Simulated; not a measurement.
**TaB2Mo: a listed cell, distorted in several ways**

How do energy, forces, pressure and gap of TaB2Mo change under random distortions, further strains and shifts, distortions that keep the symmetry? Each case is one self-consistent run.

Method: DFT PBEsol, scalar-relativistic, plane waves, PAW.

### 1 The system as given

Symmetry: Amm2, No. 38, orthorhombic system. Conventional cell: a = 3.122 Å, b = 3.223 Å, c = 8.569 Å, α = 90.00°, β = 90.00°, γ = 90.00°. Ta (site symmetry mm2) has 7 B at 2.37 to 2.52 Å as nearest neighbours. Around B (site symmetry mm2) lie 2 B at 1.86 Å and 4 Ta at 2.37 Å and 3 Mo at 2.37 to 2.55 Å. Around B (site symmetry mm2) lie 2 B at 1.86 Å and 4 Mo at 2.36 Å and 3 Ta at 2.39 to 2.52 Å. Around Mo (site symmetry mm2) lie 7 B at 2.36 to 2.55 Å.

As a file:

```xyz
4
Lattice="3.1220 0.0000 0.0000 0.0000 1.6116 4.2845 0.0000 -1.6116 4.2845" Properties=species:S:1:pos:R:3 pbc="T T T"
Ta    0.0000    0.0000    1.2510
B     1.5610    0.0000    4.7869
B     0.0000    0.0000    3.7679
Mo    1.5610    0.0000    7.3320
```

The structure comes from the Materials Project (structure only).

### 2 Random moves and strain, cell strained

The change: strain xx, yy, zz, yz, xz, xy = -5.8, -2.7, -3.0, +1.3, -1.5, -1.1 %; atoms moved by 0.15 Å root mean square, at most 0.21 Å.

File input.yaml:

```yaml
crystal:
  lattice:
    - [2.9394383862, -0.0333746815, -0.0474238926]
    - [-0.0823089044, 1.6232658513, 4.1750542535]
    - [-0.0478528015, -1.5140122799, 4.1339583402]
  atoms:
    - { symbol: Ta, position: [0.0589453027, 0.1124431169, 0.1779492655] }
    - { symbol: B, position: [0.4754359873, 0.5609157904, 0.56158593] }
    - { symbol: B, position: [0.0095225987, 0.4311950624, 0.4327897465] }
    - { symbol: Mo, position: [0.4560929083, 0.8954460303, 0.8276750579] }
basis:
  ecutwfc: 420
kpoints:
  mp_grid: { grid: [12, 12, 12] }
hamiltonian:
  xc: pbesol
scf:
  occupations: { method: gaussian, width: 0.1 }
output:
  forces: true
  stress: true
  eigenvalues: true
```

What it wrote:

```text
Warning: RAYON_NUM_THREADS=1 ignored (pool sized by the plan → 1); use --threads N
Engine: dft, x86_64-unknown-linux-gnu
Pseudopotentials: kind: paw
Pseudopotential: Ta, paw, valence charge 13, recommended cutoff 420 eV (normal), Ta.paw
Pseudopotential: B, paw, valence charge 3, recommended cutoff 420 eV (normal), B.paw
Pseudopotential: Mo, paw, valence charge 14, recommended cutoff 420 eV (normal), Mo.paw
Functional definition: PBEsol
  exchange = pbesol_x
  correlation = pbesol_c
Crystal: 4 atoms, lattice volume = 38.291 Å³
Basis set: ecut = 420 eV, 753 PW (Γ), exchange–correlation on 40×60×60 points (8 copies of the dense FFT grid, shifted against one another)
Bands: 21, of which v1, the nominal top of the filled ones, is band 17 counted from 1 (16 counted from 0)
Symmetry: 1 space group operations
Space group: P1 (ITA 1), of the structure as read, at distance tolerance 3.4e-5 Å
k-points: 868 of 1728 (time reversal used)
Non-local potential: Ta, projectors of the file, l = 0: 3, l = 1: 2, l = 2: 2, l = 3: 1
Non-local potential: B, projectors of the file, l = 0: 2, l = 1: 2, l = 2: 1
Non-local potential: Mo, projectors of the file, l = 0: 3, l = 1: 2, l = 2: 2, l = 3: 1
PAW form: soft (Blöchl's): semilocal exchange-correlation on the pseudo side does not see the compensation charge
PAW frozen core: Ta, regenerated for the run's functional, and the local potential with it (the file was generated under x = pbe(κ = 0.804, μ = 0.2195149727645171), c = pbe(β = 0.06672455060314922))
PAW frozen core: B, regenerated for the run's functional, and the local potential with it (the file was generated under x = pbe(κ = 0.804, μ = 0.2195149727645171), c = pbe(β = 0.06672455060314922))
PAW frozen core: Mo, regenerated for the run's functional, and the local potential with it (the file was generated under x = pbe(κ = 0.804, μ = 0.2195149727645171), c = pbe(β = 0.06672455060314922))
PAW one-centre angular grid: Ta, 590 points (default); XC on 64 Gauss nodes
PAW one-centre angular grid: B, 110 points (default); XC on 64 Gauss nodes
PAW one-centre angular grid: Mo, 590 points (default); XC on 64 Gauss nodes
Initial density: superposition of atomic densities (neutral atoms: chi_scale 0, normalization atom), corrected by the library's trained network
Initial wavefunctions: pseudopotential atomic-orbital guess
Functional: x = pbesol(κ = 0.804, μ = 0.12345679012345678), c = pbesol(β = 0.046)
SCF iter   1: F=—  HF=-15010.397204 eV  |F-HF|=—  |Δ(HF+E_count)|=         —  Δρ=8.78e-3  dr2=4.38e-2  ethr=1.77e-3  ⟨swp⟩=5.4  Hψ=87124  notcnv=0
preconditioner: auto → Kerker (q_TF=auto, 2.662 Å⁻¹)  [metal: Δε(μ)=0.003 eV  Ē_g=7.859 eV  σ=0.100 eV  W_gap=0.02  n_scr=12 (ndim 8)  ℏωp=24.7 eV  f_vac=0.000  D(μ)=1.18/eV (n_scr^D=8)]
SCF iter   2: F=—  HF=-15010.390557 eV  |F-HF|=—  |Δ(HF+E_count)|=   6.65e-3  Δρ=4.87e-3  dr2=1.42e-2  ethr=1.33e-4  ⟨swp⟩=1.0  Hψ=25172  notcnv=0
SCF iter   3: F=—  HF=-15010.387531 eV  |F-HF|=—  |Δ(HF+E_count)|=   3.03e-3  Δρ=4.91e-4  dr2=1.33e-4  ethr=4.31e-5  ⟨swp⟩=2.0  Hψ=23662  notcnv=0
SCF iter   4: F=—  HF=-15010.387496 eV  |F-HF|=—  |Δ(HF+E_count)|=   3.43e-5  Δρ=9.10e-5  dr2=2.91e-6  ethr=4.04e-7  ⟨swp⟩=2.0  Hψ=25347  notcnv=0
SCF iter   5: F=—  HF=-15010.387506 eV  |F-HF|=—  |Δ(HF+E_count)|=   9.91e-6  Δρ=1.67e-5  dr2=1.56e-7  ethr=8.81e-9  ⟨swp⟩=2.0  Hψ=27594  notcnv=0
SCF iter   6: F=-15010.387506 eV  HF=-15010.387506 eV  |F-HF|=1.02e-9  |Δ(HF+E_count)|=   3.72e-8  Δρ=2.92e-6  dr2=2.45e-9  ethr=3.03e-10  ⟨swp⟩=6.2  Hψ=73838  notcnv=0
SCF 1 converged in 6 iterations: F = -15010.387506 eV  dr2 = 2.45e-9
SCF converged after 6 iterations
Free energy (F): -15010.387506 eV
Harris-Foulkes:  -15010.387506 eV  (|F-HF|=1.02e-9)
Internal energy: -15010.381611 eV  (E = F + TS)
E sigma→0 (E₀):  -15010.384558 eV
Entropy (-TS):   -0.005896 eV (-1.474 meV/atom)
Fermi energy:    22.102285 eV
--- Per-component energies (eV) ---
  E_band       = -32.771723
  E_kinetic    = 931.274457
  E_local      = -1279.415869  (includes V_loc(G=0)·N_el)
  E_nonlocal   = 188.518300
  E_hartree    = 459.010728
  E_xc         = -473.266459
  E_vxc        = -521.369039  (∫ρ·V_xc dr)
  E_paw        = -11570.470894  (= ΣΔE_a)
  E_vpaw       = -269.801143  (= ΣTr[D̂ρ^β])
  E_aug_tail   = 0.000176  (compensation charges beyond the density's cutoff)
  E_ewald      = -3266.484418
  E_core_change = 0.452368  (= ΣΔE_core)
  E_smearing   = -0.005896  (= −TS)
  E_closure    = 0.000000  (closes the sum)
  Σ components = -15010.387506   (vs F -15010.387506, Δ=0.00e0)
--- Forces (eV/Å), atoms counted from 1 ---
  atom   1  Ta    -5.71132016     2.86649948     0.75981107
  atom   2  B      3.19703195    -0.75544324    -0.57830565
  atom   3  B     -1.76738537     0.71216855     1.12937396
  atom   4  Mo     4.28166967    -2.82323290    -1.31083665
  max |Σ_I F_I| component: 4.27e-5 eV/Å
--- Stress (GPa, compression-positive) ---
       61.477179      -1.990379      -0.876461
       -1.990379      52.557139      -2.930349
       -0.876461      -2.930349      49.089292
  P = ⅓ Tr σ = 54.3745 GPa (543.745 kbar)
--- Band table (eV; the first three rows and the last of 868) ---
  k-point 0: bands = ["-45.3129", "-38.9221", "-13.6823", "-13.1457", "-12.9340", "-11.9691", "-11.7304", "-11.5822", "8.7052", "13.5286", "16.6312", "17.2514", "18.1560", "18.8959", "19.4726", "21.2834", "22.8037", "22.8809", "24.0322", "24.7620", "25.7646"]
  k-point 1: bands = ["-45.3115", "-38.9208", "-13.6670", "-13.1732", "-12.9305", "-11.9968", "-11.7362", "-11.5872", "8.8485", "13.6287", "16.1217", "17.3460", "18.5453", "19.0541", "19.5858", "21.0413", "22.2314", "22.9878", "23.6257", "25.0508", "25.8015"]
  k-point 2: bands = ["-45.3076", "-38.9171", "-13.6272", "-13.2456", "-12.9215", "-12.0664", "-11.7566", "-11.6006", "9.2436", "13.8765", "15.4201", "17.5381", "18.6233", "19.5535", "20.0535", "20.7038", "21.6242", "22.5288", "22.8992", "25.0153", "26.4088"]
  k-point 867: bands = ["-45.2705", "-38.8738", "-13.7194", "-13.5479", "-13.0804", "-12.0344", "-11.8886", "-11.7552", "11.9226", "12.4627", "16.7593", "17.3051", "17.6960", "18.1303", "18.9214", "19.6463", "21.1108", "22.0594", "24.0941", "24.3467", "25.2293"]
```

Wall time 50 s (1 thread of an x86-64 CPU, shared host); peak memory 0.95 GiB.

### 3 A change within the space group

Against the listed cell: strain xx, yy, zz, yz, xz, xy = +0.2, -1.6, -0.4, +0.0, +0.0, +0.0 %; atoms moved by 0.06 Å root mean square, at most 0.08 Å.

File input.yaml:

```yaml
crystal:
  lattice:
    - [3.128103681, 0.0, 0.0]
    - [0.0, 1.5857059566, 4.2669732086]
    - [0.0, -1.5857059566, 4.2669732086]
  atoms:
    - { symbol: Ta, position: [0.0, 0.1418013983, 0.1418013983] }
    - { symbol: B, position: [0.5, 0.5624433973, 0.5624433973] }
    - { symbol: B, position: [0.0, 0.4308570136, 0.4308570136] }
    - { symbol: Mo, position: [0.5, 0.8648981908, 0.8648981908] }
basis:
  ecutwfc: 420
kpoints:
  mp_grid: { grid: [14, 14, 14] }
hamiltonian:
  xc: pbesol
scf:
  occupations: { method: gaussian, width: 0.1 }
output:
  forces: true
  stress: true
  eigenvalues: true
  populations: true
```

What it wrote:

```text
Warning: RAYON_NUM_THREADS=1 ignored (pool sized by the plan → 1); use --threads N
Engine: dft, x86_64-unknown-linux-gnu
Pseudopotentials: kind: paw
Pseudopotential: Ta, paw, valence charge 13, recommended cutoff 420 eV (normal), Ta.paw
Pseudopotential: B, paw, valence charge 3, recommended cutoff 420 eV (normal), B.paw
Pseudopotential: Mo, paw, valence charge 14, recommended cutoff 420 eV (normal), Mo.paw
Functional definition: PBEsol
  exchange = pbesol_x
  correlation = pbesol_c
Crystal: 4 atoms, lattice volume = 42.331 Å³
Basis set: ecut = 420 eV, 833 PW (Γ), exchange–correlation on 48×64×64 points (8 copies of the dense FFT grid, shifted against one another)
Bands: 21, of which v1, the nominal top of the filled ones, is band 17 counted from 1 (16 counted from 0)
Symmetry: 4 space group operations
Space group: Amm2 (ITA 38), of the structure as read, at distance tolerance 3.5e-5 Å
k-points: 456 of 2744 (time reversal used)
Non-local potential: Ta, projectors of the file, l = 0: 3, l = 1: 2, l = 2: 2, l = 3: 1
Non-local potential: B, projectors of the file, l = 0: 2, l = 1: 2, l = 2: 1
Non-local potential: Mo, projectors of the file, l = 0: 3, l = 1: 2, l = 2: 2, l = 3: 1
PAW form: soft (Blöchl's): semilocal exchange-correlation on the pseudo side does not see the compensation charge
PAW frozen core: Ta, regenerated for the run's functional, and the local potential with it (the file was generated under x = pbe(κ = 0.804, μ = 0.2195149727645171), c = pbe(β = 0.06672455060314922))
PAW frozen core: B, regenerated for the run's functional, and the local potential with it (the file was generated under x = pbe(κ = 0.804, μ = 0.2195149727645171), c = pbe(β = 0.06672455060314922))
PAW frozen core: Mo, regenerated for the run's functional, and the local potential with it (the file was generated under x = pbe(κ = 0.804, μ = 0.2195149727645171), c = pbe(β = 0.06672455060314922))
PAW one-centre angular grid: Ta, 590 points (default); XC on 64 Gauss nodes
PAW one-centre angular grid: B, 110 points (default); XC on 64 Gauss nodes
PAW one-centre angular grid: Mo, 590 points (default); XC on 64 Gauss nodes
Initial density: superposition of atomic densities (neutral atoms: chi_scale 0, normalization atom), corrected by the library's trained network
Initial wavefunctions: pseudopotential atomic-orbital guess
Functional: x = pbesol(κ = 0.804, μ = 0.12345679012345678), c = pbesol(β = 0.046)
SCF iter   1: F=—  HF=-15012.071759 eV  |F-HF|=—  |Δ(HF+E_count)|=         —  Δρ=9.88e-3  dr2=8.77e-2  ethr=1.77e-3  ⟨swp⟩=5.2  Hψ=44398  notcnv=0
preconditioner: auto → Kerker (q_TF=auto, 2.617 Å⁻¹)  [metal: Δε(μ)=0.002 eV  Ē_g=7.268 eV  σ=0.100 eV  W_gap=0.01  n_scr=12 (ndim 8)  ℏωp=23.5 eV  f_vac=0.000  D(μ)=1.54/eV (n_scr^D=12)]
SCF iter   2: F=—  HF=-15012.059984 eV  |F-HF|=—  |Δ(HF+E_count)|=   1.18e-2  Δρ=5.34e-3  dr2=2.66e-2  ethr=2.66e-4  ⟨swp⟩=1.0  Hψ=13224  notcnv=0
SCF iter   3: F=—  HF=-15012.054863 eV  |F-HF|=—  |Δ(HF+E_count)|=   5.12e-3  Δρ=5.30e-4  dr2=2.04e-4  ethr=8.05e-5  ⟨swp⟩=2.0  Hψ=12085  notcnv=0
SCF iter   4: F=—  HF=-15012.054813 eV  |F-HF|=—  |Δ(HF+E_count)|=   5.02e-5  Δρ=8.73e-5  dr2=4.12e-6  ethr=6.18e-7  ⟨swp⟩=2.0  Hψ=13315  notcnv=0
SCF iter   5: F=—  HF=-15012.054811 eV  |F-HF|=—  |Δ(HF+E_count)|=   1.71e-6  Δρ=1.69e-5  dr2=2.72e-7  ethr=1.25e-8  ⟨swp⟩=2.0  Hψ=13282  notcnv=0
SCF iter   6: F=-15012.054811 eV  HF=-15012.054811 eV  |F-HF|=1.49e-9  |Δ(HF+E_count)|=   6.70e-8  Δρ=3.24e-6  dr2=3.44e-9  ethr=3.03e-10  ⟨swp⟩=6.6  Hψ=38722  notcnv=0
SCF 1 converged in 6 iterations: F = -15012.054811 eV  dr2 = 3.44e-9
SCF converged after 6 iterations
Free energy (F): -15012.054811 eV
Harris-Foulkes:  -15012.054811 eV  (|F-HF|=1.49e-9)
Internal energy: -15012.047093 eV  (E = F + TS)
E sigma→0 (E₀):  -15012.050952 eV
Entropy (-TS):   -0.007719 eV (-1.930 meV/atom)
Fermi energy:    19.926554 eV
--- Per-component energies (eV) ---
  E_band       = -103.663461
  E_kinetic    = 911.843378
  E_local      = -1378.258171  (includes V_loc(G=0)·N_el)
  E_nonlocal   = 184.192463
  E_hartree    = 479.665846
  E_xc         = -467.531915
  E_vxc        = -513.933585  (∫ρ·V_xc dr)
  E_paw        = -11568.028491  (= ΣΔE_a)
  E_vpaw       = -266.838952  (= ΣTr[D̂ρ^β])
  E_aug_tail   = 0.000184  (compensation charges beyond the density's cutoff)
  E_ewald      = -3174.382755
  E_core_change = 0.452368  (= ΣΔE_core)
  E_smearing   = -0.007719  (= −TS)
  E_closure    = 0.000000  (closes the sum)
  Σ components = -15012.054811   (vs F -15012.054811, Δ=0.00e0)
--- Forces (eV/Å), atoms counted from 1 ---
  atom   1  Ta     0.00000000    -0.00000000     1.27835074
  atom   2  B     -0.00000000     0.00000000    -0.13012416
  atom   3  B      0.00000000    -0.00000000     0.82628374
  atom   4  Mo     0.00000000     0.00000000    -1.97449066
  max |Σ_I F_I| component: 1.97e-5 eV/Å
--- Stress (GPa, compression-positive) ---
        1.342757      -0.000000      -0.000000
       -0.000000       7.435660       0.000000
       -0.000000       0.000000       0.980567
  P = ⅓ Tr σ = 3.2530 GPa (32.530 kbar)
--- Band table (eV; the first three rows and the last of 456) ---
  k-point 0: bands = ["-47.8803", "-41.2982", "-15.6767", "-15.3966", "-15.3914", "-14.3573", "-14.3536", "-14.2752", "7.0628", "11.7883", "15.2736", "15.9056", "16.1134", "16.2132", "17.9579", "19.4685", "19.8001", "20.0644", "21.4439", "22.3180", "23.1001"]
  k-point 1: bands = ["-47.8796", "-41.2972", "-15.6715", "-15.4126", "-15.3882", "-14.3872", "-14.3434", "-14.2752", "7.1609", "11.8610", "14.9091", "15.5316", "16.2141", "16.9115", "18.0144", "19.1387", "19.3763", "20.2662", "21.3388", "22.5286", "23.4724"]
  k-point 2: bands = ["-47.8775", "-41.2945", "-15.6575", "-15.4567", "-15.3792", "-14.4398", "-14.3454", "-14.2751", "7.4413", "12.0620", "14.1318", "15.6482", "16.1606", "17.5295", "18.3142", "18.4487", "19.2248", "19.9199", "21.0360", "23.2834", "23.6080"]
  k-point 455: bands = ["-47.8624", "-41.2752", "-15.8114", "-15.6497", "-15.3564", "-14.4928", "-14.3798", "-14.3149", "10.4120", "10.5390", "14.6384", "15.1311", "16.1787", "16.8985", "16.9283", "17.4306", "19.1679", "20.5456", "20.9369", "21.4678", "21.9201"]
--- Löwdin populations: 4 sites ---
  site symbol       q [e]
     0     Ta     12.3428
     1      B      3.5099
     2      B      3.4627
     3     Mo     13.5801
  spilling = 0.003165 (of n_electrons = 33.000000)
```

Wall time 37 s (1 thread of an x86-64 CPU, shared host); peak memory 0.72 GiB.

Site by site:

| atom | Löwdin electrons |
| --- | --- |
| Ta1 | 12.34 |
| B2 | 3.51 |
| B3 | 3.46 |
| Mo4 | 13.58 |

[end of part 1 of 2]
